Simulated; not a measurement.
# NbIr3: response to strain, part 2 of 2

NbIr3 is deformed so: zz strain of +2 %. What stress and forces result, by LAPW, PAW and all-electron datasets made for the crystal?

DFT LDA; a database cell (COD). «Crystal datasets» are all-electron PAW datasets made for this crystal. The steps go on from the part before.

**4. PAW with frozen cores**

input.yaml

```yaml
crystal:
  lattice:
    - [3.89, 0.0, 0.0]
    - [0.0, 3.89, 0.0]
    - [0.0, 0.0, 3.9678]
  atoms:
    - { symbol: Nb, position: [0.0, 0.0, 0.0] }
    - { symbol: Ir, position: [0.0, 0.5, 0.5] }
    - { symbol: Ir, position: [0.5, 0.0, 0.5] }
    - { symbol: Ir, position: [0.5, 0.5, 0.0] }
kpoints:
  mp_grid: { grid: [9, 9, 9] }
scf:
  occupations: { method: fermi_dirac, width: 0.03 }
hamiltonian:
  xc: lda
  pseudopotentials: { kind: paw }
output:
  forces: true
  stress: true
  eigenvalues: true
  efg: { contact_densities: true }
  write_density: true
  write_potential: true
  elf: true
  volumetric_format: npy
```

Launch:

```bash
$ dft run input.yaml --threads 1 --pin off --max-ram 4096MiB --backend cpu --events-out ev --progress --plain --runs-dir out
```

Output:

```text
Nb, Ir: output.efg is read without spin–orbit coupling, which moves field gradients at and beside such atoms by some per cent and up to a factor of two; PAW files take it under magnetization.noncollinear and magnetization.spin_orbit
Engine: dft
Pseudopotentials: kind: paw
Pseudopotential: Nb, paw, valence charge 13, recommended cutoff 420 eV (normal)
Pseudopotential: Ir, paw, valence charge 17, recommended cutoff 420 eV (normal)
Functional definition: SPW92
  exchange = slater_x
  correlation = pw_c
Crystal: 4 atoms, lattice volume = 60.041 Å³
Basis set: ecut = 420 eV, 1197 PW (Γ)
Bands: 39, of which v1, the nominal top of the filled ones, is band 32 counted from 1 (31 counted from 0)
Symmetry: 16 space group operations
Space group: P4/mmm (ITA 123), of the structure as read, at distance tolerance 3.9e-5 Å
k-points: 75 of 729
Non-local potential: Nb, projectors of the file, l = 0: 3, l = 1: 2, l = 2: 2, l = 3: 1
Non-local potential: Ir, projectors of the file, l = 0: 3, l = 1: 2, l = 2: 2, l = 3: 1
PAW form: soft (Blöchl's): semilocal exchange-correlation on the pseudo side does not see the compensation charge
PAW frozen core: Nb, regenerated for the run's functional, and the local potential with it (the file was generated under x = pbe(κ = 0.804, μ = 0.2195149727645171), c = pbe(β = 0.06672455060314922))
PAW frozen core: Ir, regenerated for the run's functional, and the local potential with it (the file was generated under x = pbe(κ = 0.804, μ = 0.2195149727645171), c = pbe(β = 0.06672455060314922))
PAW one-centre angular grid: Nb, 590 points (default); XC on 64 Gauss nodes
PAW one-centre angular grid: Ir, 590 points (default); XC on 64 Gauss nodes
Initial density: superposition of atomic densities (neutral atoms: chi_scale 0, normalization atom), corrected by the library's trained network
Initial wavefunctions: pseudopotential atomic-orbital guess
Functional: x = slater, c = lda
SCF iter   1: F=—  HF=-39435.179191 eV  |F-HF|=—  |Δ(HF+E_count)|=         —  Δρ=9.45e-3  dr2=8.28e-2  ethr=1.77e-3  ⟨swp⟩=6.1  Hψ=9757  notcnv=0
preconditioner: auto → Kerker (q_TF=auto, 2.757 Å⁻¹)  [metal: Δε(μ)=0.024 eV  Ē_g=6.064 eV  σ=0.030 eV  W_gap=0.19  n_scr=18 (ndim 8)  ℏωp=27.1 eV  f_vac=0.000  D(μ)=1.11/eV (n_scr^D=6)]
SCF iter   2: F=—  HF=-39435.173722 eV  |F-HF|=—  |Δ(HF+E_count)|=   5.47e-3  Δρ=5.22e-3  dr2=2.63e-2  ethr=1.29e-4  ⟨swp⟩=1.2  Hψ=3544  notcnv=0  defer=40
SCF iter   3: F=—  HF=-39435.170368 eV  |F-HF|=—  |Δ(HF+E_count)|=   3.35e-3  Δρ=5.05e-4  dr2=2.12e-4  ethr=4.11e-5  ⟨swp⟩=2.0  Hψ=3553  notcnv=0  defer=64
SCF iter   4: F=—  HF=-39435.170355 eV  |F-HF|=—  |Δ(HF+E_count)|=   1.35e-5  Δρ=8.47e-5  dr2=3.99e-6  ethr=3.31e-7  ⟨swp⟩=2.0  Hψ=3926  notcnv=0  defer=64
SCF iter   5: F=—  HF=-39435.170348 eV  |F-HF|=—  |Δ(HF+E_count)|=   6.45e-6  Δρ=1.85e-5  dr2=3.78e-7  ethr=6.24e-9  ⟨swp⟩=2.1  Hψ=4726  notcnv=0  defer=64
SCF iter   6: F=-39435.170348 eV  HF=-39435.170348 eV  |F-HF|=6.06e-9  |Δ(HF+E_count)|=   8.29e-8  Δρ=4.02e-6  dr2=1.14e-8  ethr=1.56e-10  ⟨swp⟩=10.9  Hψ=16763  notcnv=0
SCF 1 converged in 6 iterations: F = -39435.170348 eV  dr2 = 1.14e-8
SCF converged after 6 iterations
Free energy (F): -39435.170348 eV
Harris-Foulkes:  -39435.170348 eV  (|F-HF|=6.06e-9)
Internal energy: -39435.166299 eV  (E = F + TS)
E sigma→0 (E₀):  -39435.168324 eV
Entropy (-TS):   -0.004049 eV (-1.012 meV/atom)
Fermi energy:    23.165747 eV
--- Per-component energies (eV) ---
  E_band       = -372.226851
  E_kinetic    = 2263.418535
  E_local      = -4102.570460  (includes V_loc(G=0)·N_el)
  E_nonlocal   = 360.891538
  E_hartree    = 1522.072840
  E_xc         = -974.670722
  E_vxc        = -1113.541658  (∫ρ·V_xc dr)
  E_paw        = -29823.885301  (= ΣΔE_a)
  E_vpaw       = -824.572492  (= ΣTr[D̂ρ^β])
  E_aug_tail   = 0.000141  (compensation charges beyond the density's cutoff)
  E_ewald      = -8682.083372
  E_core_change = 1.660501  (= ΣΔE_core)
  E_smearing   = -0.004049  (= −TS)
  E_closure    = -0.000000  (closes the sum)
  Σ components = -39435.170348   (vs F -39435.170348, Δ=0.00e0)
--- Forces (eV/Å), atoms counted from 1 ---
  atom   1  Nb     0.00000000     0.00000000     0.00000000
  atom   2  Ir     0.00000000     0.00000000     0.00000000
  atom   3  Ir     0.00000000    -0.00000000     0.00000000
  atom   4  Ir     0.00000000     0.00000000     0.00000000
  max |Σ_I F_I| component: 8.84e-29 eV/Å
--- Stress (GPa, compression-positive) ---
      -11.714015       0.000000       0.000000
        0.000000     -11.714015       0.000000
        0.000000       0.000000     -17.686417
  P = ⅓ Tr σ = -13.7048 GPa (-137.048 kbar)
--- PAW observables at the nuclei: V_zz in 10²¹ V/m², potentials from the cell's mean, atoms counted from 1 ---
  atom   1  Nb V_zz =    -0.099811   η = 0.0000   by run symmetry: allowed
            electrostatic potential = -6152.448469 V   contact ρ = 538588.788647 e/Å³
  atom   2  Ir V_zz =    +1.720794   η = 0.0121   by run symmetry: allowed
            electrostatic potential = -15795.404367 V   contact ρ = 11123798.828130 e/Å³
  atom   3  Ir V_zz =    +1.720794   η = 0.0121   by run symmetry: allowed
            electrostatic potential = -15795.404367 V   contact ρ = 11123798.828130 e/Å³
  atom   4  Ir V_zz =    -1.264534   η = 0.0000   by run symmetry: allowed
            electrostatic potential = -15795.365665 V   contact ρ = 11123803.356563 e/Å³
--- Band table (eV; the first three rows and the last of 75) ---
  k-point 0: bands = ["-69.2546", "-69.2052", "-69.1831", "-32.1451", "-26.2533", "-26.2434", "-26.2434", "-25.9943", "-25.9943", "-25.9755", "-25.8235", "-25.7972", "-25.7972", "-8.2526", "-8.2526", "-8.2521", "13.4593", "16.2545", "16.2631", "16.5028", "16.8835", "16.8835", "16.9030", "20.1313", "20.3770", "20.3770", "22.5955", "22.9039", "24.1599", "24.6870", "24.6870", "24.9034", "25.3966", "25.7892", "25.7892", "26.0760", "26.1539", "27.1769", "27.1769"]
  k-point 1: bands = ["-69.2534", "-69.2064", "-69.1831", "-32.1456", "-26.2404", "-26.2360", "-26.2360", "-25.9979", "-25.9979", "-25.9761", "-25.8365", "-25.8011", "-25.8011", "-8.2608", "-8.2544", "-8.2544", "13.6326", "16.3485", "16.4027", "16.6131", "16.9739", "17.0076", "17.0076", "20.0065", "20.4670", "20.4670", "22.4316", "22.9300", "23.7713", "23.7713", "23.9631", "24.5686", "24.9039", "25.8224", "25.8224", "26.0128", "26.0164", "27.3552", "27.8069"]
  k-point 2: bands = ["-69.2499", "-69.2098", "-69.1831", "-32.1468", "-26.2154", "-26.2154", "-26.2031", "-26.0090", "-26.0090", "-25.9775", "-25.8738", "-25.8110", "-25.8110", "-8.2827", "-8.2589", "-8.2589", "14.1333", "16.5781", "16.8003", "16.9288", "17.1808", "17.3757", "17.3757", "19.6668", "20.7145", "20.7145", "21.9764", "22.4345", "22.4345", "22.9479", "23.0601", "23.4268", "24.9052", "25.1749", "25.1749", "25.4917", "25.6946", "27.3340", "29.2236"]
  k-point 74: bands = ["-69.2401", "-69.2017", "-69.2006", "-32.1409", "-26.3588", "-26.2135", "-26.2134", "-26.2053", "-25.8596", "-25.8555", "-25.8460", "-25.8136", "-25.7953", "-8.2858", "-8.2829", "-8.2754", "16.0457", "16.1337", "16.1354", "16.9807", "19.5573", "19.6202", "19.8068", "20.1086", "20.3005", "20.4081", "20.6013", "20.8908", "22.3152", "22.7894", "22.8170", "23.2043", "24.2165", "24.6172", "24.6706", "25.7998", "25.8520", "26.2547", "26.4072"]
```

It took 13 s on 1 thread of Arm Neoverse V2, shared host; peak memory 0.48 GiB.

Read from it: pressure -13.70 GPa; no gap; Vzz Nb1 -0.10 (η = 0.00), Ir2 1.72 (η = 0.01), Ir4 -1.26 (η = 0.00) (10²¹ V/m²).

Density in a lattice plane of the grid's cell (edges 3.89 and 3.97 Å, at 0.000 of the third edge), which holds Nb and Ir.

Ten even steps from ' ' (0.18 e/Å³) to '@' (9.02 e/Å³):
```
++++++==::..                          ..::==++++
++++==--..                              ..--==++
----::....                              ....::--
......                                      ....
                                                
                  ......::......                
                ..::--==++==--::..              
              ..::==**%%%%%%**==::..            
              ..==**%%@@@@@@%%**==..            
              ::==##@@@@@@@@@@##==::            
              ..==**%%@@@@@@%%**==..            
              ..::==**%%%%%%**==::..            
                ..::--==++==--::..              
                  ......::......                
                                                
......                                      ....
----::....                              ....::--
++++==--..                              ..--==++
++++++==::..                          ..::==++++
==++++==--..                          ..--==++++
```
Columns run along the first of these edges and rows up along the second, over one cell in 24 and 20 even steps from the bottom left corner. Atoms in the plane (fractional): Nb at (0.00, 0.00), Ir at (0.50, 0.50).

ELF in the same plane.

Values, 12 rows by 12 columns:
```
0.54 0.72 0.66 0.20 0.17 0.25 0.26 0.25 0.17 0.20 0.66 0.72
0.70 0.65 0.39 0.19 0.29 0.31 0.29 0.31 0.29 0.19 0.39 0.65
0.23 0.19 0.19 0.33 0.36 0.33 0.33 0.33 0.36 0.33 0.19 0.19
0.13 0.18 0.29 0.36 0.45 0.58 0.62 0.58 0.45 0.36 0.29 0.18
0.20 0.25 0.30 0.34 0.59 0.67 0.58 0.67 0.59 0.34 0.30 0.25
0.22 0.25 0.28 0.34 0.63 0.58 0.28 0.58 0.63 0.34 0.28 0.25
0.20 0.25 0.30 0.34 0.59 0.67 0.58 0.67 0.59 0.34 0.30 0.25
0.13 0.18 0.29 0.36 0.45 0.58 0.62 0.58 0.45 0.36 0.29 0.18
0.23 0.19 0.19 0.33 0.36 0.33 0.33 0.33 0.36 0.33 0.19 0.19
0.70 0.65 0.39 0.19 0.29 0.31 0.29 0.31 0.29 0.19 0.39 0.65
0.54 0.72 0.66 0.20 0.17 0.25 0.26 0.25 0.17 0.20 0.66 0.72
0.05 0.53 0.71 0.25 0.13 0.20 0.23 0.20 0.13 0.25 0.71 0.53
```
Columns run along the first of these edges and rows up along the second, over one cell in 12 and 12 even steps from the bottom left corner. Atoms in the plane (fractional): Nb at (0.00, 0.00), Ir at (0.50, 0.50).

Both are smooth fields of the valence electrons: close to the nuclei they are not physical.

**5. All-electron PAW on datasets made for the crystal**

Edit input.yaml of step 4 so:

```diff
@@ -16,3 +16,3 @@
   xc: lda
-  pseudopotentials: { kind: paw }
+  pseudopotentials: { kind: all_electron, datasets: crystal }
 output:
@@ -22,5 +22 @@
   efg: { contact_densities: true }
-  write_density: true
-  write_potential: true
-  elf: true
-  volumetric_format: npy
```

Launch:

```bash
$ dft run input.yaml --threads 1 --pin off --max-ram 4096MiB --backend cpu --events-out ev --progress --plain --runs-dir out
```

Output:

```text
hamiltonian.pseudopotentials.datasets: crystal makes datasets for this crystal and solves the spheres of its atoms anew in each pass: cutoff 260.0 eV, the density's 1040.0 eV; for an error of 0.50 meV an atom under PBE, 2.0 meV for the cell; an energy difference from a run of another recipe may be off by several times the error for the cell, under r2SCAN by more, where some 0.1 meV an atom stays at smaller errors; Nb in spheres of 1.371 Å, 13 of its electrons in bands; Ir in spheres of 1.371 Å, 17 of its electrons in bands
band count auto-derived: 41 (N_el = 64.0; filled up to band 32; 39 by the electrons, moments and atoms)
Nb, Ir: output.efg is read without spin–orbit coupling, which moves field gradients at and beside such atoms by some per cent and up to a factor of two; PAW files take it under magnetization.noncollinear and magnetization.spin_orbit
[... 2 set-up lines as earlier in the session ...]
Pseudopotential: Nb, paw, valence charge 13, recommended cutoff 260 eV (normal), Koelling and Harmon's equation, gaussian nucleus
Pseudopotential: Ir, paw, valence charge 17, recommended cutoff 260 eV (normal), Koelling and Harmon's equation, gaussian nucleus
[... 3 set-up lines as earlier in the session ...]
Crystal: 4 atoms, lattice volume = 60.041 Å³
Basis set: ecut = 260 eV, 595 PW (Γ)
Bands: 41, of which v1, the nominal top of the filled ones, is band 32 counted from 1 (31 counted from 0)
[... 2 set-up lines as earlier in the session ...]
k-points: 75 of 729
Non-local potential: Nb, projectors of the file, l = 0: 2, l = 1: 2, l = 2: 2
Non-local potential: Ir, projectors of the file, l = 0: 2, l = 1: 2, l = 2: 2
[... 1 set-up line as earlier in the session ...]
PAW one-centre angular grid: Nb, 590 points (default); XC on its mesh's 1887 points in the sphere
PAW one-centre angular grid: Ir, 590 points (default); XC on its mesh's 1817 points in the sphere
Initial density: superposition of atomic densities (neutral atoms: chi_scale 0, normalization atom)
[... 2 set-up lines as earlier in the session ...]
iter 1 solved again at ethr=1.48e-2 eV; its pass at ethr=1.00e-1 eV (dr2=9.47e0 eV) is discarded
SCF iter   1: F=—  HF=-1558104.600043 eV  |F-HF|=—  |Δ(HF+E_count)|=         —  Δρ=1.30e-1  dr2=9.92e0  ethr=1.48e-2  ⟨swp⟩=2.3  Hψ=14932  notcnv=0
preconditioner: auto → Kerker (q_TF=auto, 2.757 Å⁻¹)  [metal: Δε(μ)=0.028 eV  Ē_g=7.559 eV  σ=0.030 eV  W_gap=0.23  n_scr=18 (ndim 8)  ℏωp=27.1 eV  f_vac=0.000  D(μ)=1.83/eV (n_scr^D=18)]
SCF iter   2: F=—  HF=-1558102.641038 eV  |F-HF|=—  |Δ(HF+E_count)|=    1.96e0  Δρ=7.79e-2  dr2=3.71e0  ethr=1.48e-2  ⟨swp⟩=2.0  Hψ=6150  notcnv=0
iter 3 solved again at ethr=2.39e-4 eV; its pass at ethr=5.79e-3 eV (dr2=1.53e-1 eV) is discarded
SCF iter   3: F=—  HF=-1558101.059911 eV  |F-HF|=—  |Δ(HF+E_count)|=    1.58e0  Δρ=1.54e-2  dr2=1.55e-1  ethr=2.39e-4  ⟨swp⟩=2.0  Hψ=14544  notcnv=0  defer=2
SCF iter   4: F=—  HF=-1558101.281653 eV  |F-HF|=—  |Δ(HF+E_count)|=   2.22e-1  Δρ=7.28e-3  dr2=2.30e-2  ethr=2.39e-4  ⟨swp⟩=3.1  Hψ=7464  notcnv=0  defer=1
SCF iter   5: F=—  HF=-1558101.290976 eV  |F-HF|=—  |Δ(HF+E_count)|=   9.32e-3  Δρ=4.04e-3  dr2=1.76e-2  ethr=3.59e-5  ⟨swp⟩=3.0  Hψ=6805  notcnv=0
SCF iter   6: F=—  HF=-1558101.294844 eV  |F-HF|=—  |Δ(HF+E_count)|=   3.87e-3  Δρ=2.84e-3  dr2=5.53e-3  ethr=2.75e-5  ⟨swp⟩=3.0  Hψ=6267  notcnv=0
SCF iter   7: F=—  HF=-1558101.294196 eV  |F-HF|=—  |Δ(HF+E_count)|=   6.48e-4  Δρ=1.21e-3  dr2=1.09e-3  ethr=8.64e-6  ⟨swp⟩=3.0  Hψ=7040  notcnv=0
SCF iter   8: F=—  HF=-1558101.293912 eV  |F-HF|=—  |Δ(HF+E_count)|=   2.84e-4  Δρ=5.52e-4  dr2=1.92e-4  ethr=1.70e-6  ⟨swp⟩=2.0  Hψ=6425  notcnv=0
SCF iter   9: F=—  HF=-1558101.293862 eV  |F-HF|=—  |Δ(HF+E_count)|=   5.03e-5  Δρ=3.04e-4  dr2=6.20e-5  ethr=3.00e-7  ⟨swp⟩=2.0  Hψ=5480  notcnv=0
SCF iter  10: F=—  HF=-1558101.293847 eV  |F-HF|=—  |Δ(HF+E_count)|=   1.50e-5  Δρ=7.55e-5  dr2=4.07e-6  ethr=9.68e-8  ⟨swp⟩=3.0  Hψ=5691  notcnv=0
SCF iter  11: F=-1558101.293846 eV  HF=-1558101.293846 eV  |F-HF|=3.98e-8  |Δ(HF+E_count)|=   8.40e-7  Δρ=7.24e-6  dr2=4.04e-8  ethr=6.36e-9  ⟨swp⟩=3.0  Hψ=6415  notcnv=0
SCF 1 converged in 11 iterations: F = -1558101.293885 eV  dr2 = 4.04e-8
  Residual-converged pass: ⟨swp⟩=3.3  Hψ=7401  notcnv=0  max |occ|·‖R‖ = 6.4e-6 eV (tolerance 6.7e-6 eV)  dr2=4.02e-8  dr2_onsite=2.67e-8  max |Δocc| = 2.5e-9
SCF converged after 11 iterations
Free energy (F): -1558101.293885 eV
Harris-Foulkes:  -1558101.293885 eV  (|F-HF|=3.98e-8)
Internal energy: -1558101.289820 eV  (E = F + TS)
E sigma→0 (E₀):  -1558101.291852 eV
Entropy (-TS):   -0.004065 eV (-1.016 meV/atom)
Past the cutoff: the bands carry plane waves up to 1.75 times it, of which those up to 1.5 times it add -0.000713 eV an atom, each by itself; the spheres take 0.000499 eV an atom off the energy for waves past 1.75 times it
By the cutoff:   a pressure is off by up to 0.010 GPa (1.2 times the spheres' own share and the shells' term, over an atom's volume, and 0.004 GPa: a bound that held against runs at twice the plane waves)
Past the cutoffs: a stress includes 0.0005 GPa for waves and charges beyond them, in addition to the slope of what the spheres take
In the spheres:  the bands' charges fall short by 7.4e-7 e at most (sound up to 1e-3)
Fermi energy:    28.181581 eV
--- Per-component energies (eV) ---
  The terms above E_closure are by the made datasets' own strengths, without shells solved beside the bands.
--- Forces (eV/Å), atoms counted from 1 ---
  atom   1  Nb    -0.00000000     0.00000000     0.00000000
  atom   2  Ir    -0.00000000     0.00000000     0.00000000
  atom   3  Ir     0.00000000    -0.00000000     0.00000000
  atom   4  Ir     0.00000000     0.00000000     0.00000000
  max |Σ_I F_I| component: 1.26e-29 eV/Å
--- Stress (GPa, compression-positive) ---
      -11.691025       0.000000       0.000000
        0.000000     -11.691025       0.000000
        0.000000       0.000000     -17.662540
  P = ⅓ Tr σ = -13.6815 GPa (-136.815 kbar)
--- PAW observables at the nuclei: V_zz in 10²¹ V/m², potentials from the cell's mean, atoms counted from 1 ---
  atom   1  Nb V_zz =    -0.099481   η = 0.0000   by run symmetry: allowed
            electrostatic potential = -6148.413575 V   contact ρ = 538637.733487 e/Å³
  atom   2  Ir V_zz =    +1.744030   η = 0.0514   by run symmetry: allowed
            electrostatic potential = -15788.991157 V   contact ρ = 11117223.006740 e/Å³
  atom   3  Ir V_zz =    +1.744030   η = 0.0514   by run symmetry: allowed
            electrostatic potential = -15788.991157 V   contact ρ = 11117223.006709 e/Å³
  atom   4  Ir V_zz =    -1.330078   η = 0.0000   by run symmetry: allowed
            electrostatic potential = -15788.954000 V   contact ρ = 11117227.568102 e/Å³
--- Band table (eV; the first three rows and the last of 75) ---
  k-point 0: bands = ["-64.2320", "-64.1826", "-64.1605", "-27.1217", "-21.2330", "-21.2233", "-21.2233", "-20.9733", "-20.9733", "-20.9542", "-20.8032", "-20.7773", "-20.7773", "-3.2260", "-3.2260", "-3.2256", "18.4794", "21.2702", "21.2787", "21.5174", "21.8995", "21.8995", "21.9189", "25.1488", "25.3946", "25.3946", "27.6114", "27.9194", "29.1764", "29.7038", "29.7038", "29.9200", "30.4111", "30.8036", "30.8036", "31.0930", "31.1710"]
  k-point 1: bands = ["-64.2307", "-64.1838", "-64.1605", "-27.1222", "-21.2201", "-21.2159", "-21.2159", "-20.9770", "-20.9770", "-20.9548", "-20.8162", "-20.7813", "-20.7813", "-3.2343", "-3.2278", "-3.2278", "18.6526", "21.3642", "21.4184", "21.6277", "21.9898", "22.0237", "22.0237", "25.0239", "25.4846", "25.4846", "27.4475", "27.9454", "28.7877", "28.7877", "28.9797", "29.5837", "29.9205", "30.8385", "30.8385", "31.0299", "31.0333"]
  k-point 2: bands = ["-64.2273", "-64.1872", "-64.1605", "-27.1235", "-21.1953", "-21.1953", "-21.1827", "-20.9881", "-20.9881", "-20.9562", "-20.8536", "-20.7911", "-20.7911", "-3.2563", "-3.2324", "-3.2324", "19.1529", "21.5940", "21.8160", "21.9435", "22.1968", "22.3919", "22.3919", "24.6838", "25.7320", "25.7320", "26.9922", "27.4510", "27.4510", "27.9630", "28.0758", "28.4434", "29.9217", "30.1916", "30.1916", "30.5086", "30.7116"]
  k-point 74: bands = ["-64.2174", "-64.1791", "-64.1780", "-27.1176", "-21.3397", "-21.1924", "-21.1923", "-21.1846", "-20.8390", "-20.8343", "-20.8263", "-20.7930", "-20.7761", "-3.2594", "-3.2564", "-3.2490", "21.0627", "21.1506", "21.1523", "21.9964", "24.5751", "24.6380", "24.8247", "25.1245", "25.3164", "25.4240", "25.6185", "25.9081", "27.3304", "27.8057", "27.8331", "28.2200", "29.2335", "29.6338", "29.6871", "30.8167", "30.8688"]
```

Run time: 43 s. Hardware: 1 thread of Arm Neoverse V2, shared host; peak memory 1 GiB.

Result: pressure -13.68 GPa; no gap; Vzz Nb1 -0.10 (η = 0.00), Ir2 1.74 (η = 0.05), Ir4 -1.33 (η = 0.00) (10²¹ V/m²).

**6. Side by side**

Stress (GPa, compression positive):

```csv
method,xx,yy,zz,yz,xz,xy
LAPW,-11.69,-11.69,-17.66,0.00,0.00,0.00
PAW,-11.71,-11.71,-17.69,0.00,0.00,0.00
crystal datasets,-11.69,-11.69,-17.66,0.00,0.00,0.00
```

```
          method  pressure (GPa)  Vzz Nb1 (10²¹ V/m²)  Vzz Ir2 (10²¹ V/m²)  Vzz Ir4 (10²¹ V/m²)  SCF cycles, by the record's count
            LAPW          -13.68                    –                    –                    –                                 13
             PAW          -13.70                -0.10                 1.72                -1.26                                  6
crystal datasets          -13.68                -0.10                 1.74                -1.33                                 11
```

**7. Results**

This closing draws on all 2 parts.

```
                                 quantity                                                 value
                                 pressure  LAPW -13.68, PAW -13.70, crystal datasets -13.68 GPa
largest shear or deviatoric stress (LAPW)                                              3.98 GPa
```

In words: The largest part of the stress beyond the pressure is 3.98 GPa in size, in the zz component; the atoms are carried along and not relaxed. No run of the undeformed cell stands beside it, so pressure and stress hold what the given cell had before the change, as far as its symmetry allows. PAW: stress within 0.03 GPa of LAPW. Crystal datasets: stress within 0.01 GPa of LAPW. Spin-orbit coupling is left out, though the cell holds Ir; in elements this heavy it can shift bands and gaps by tenths of an eV.
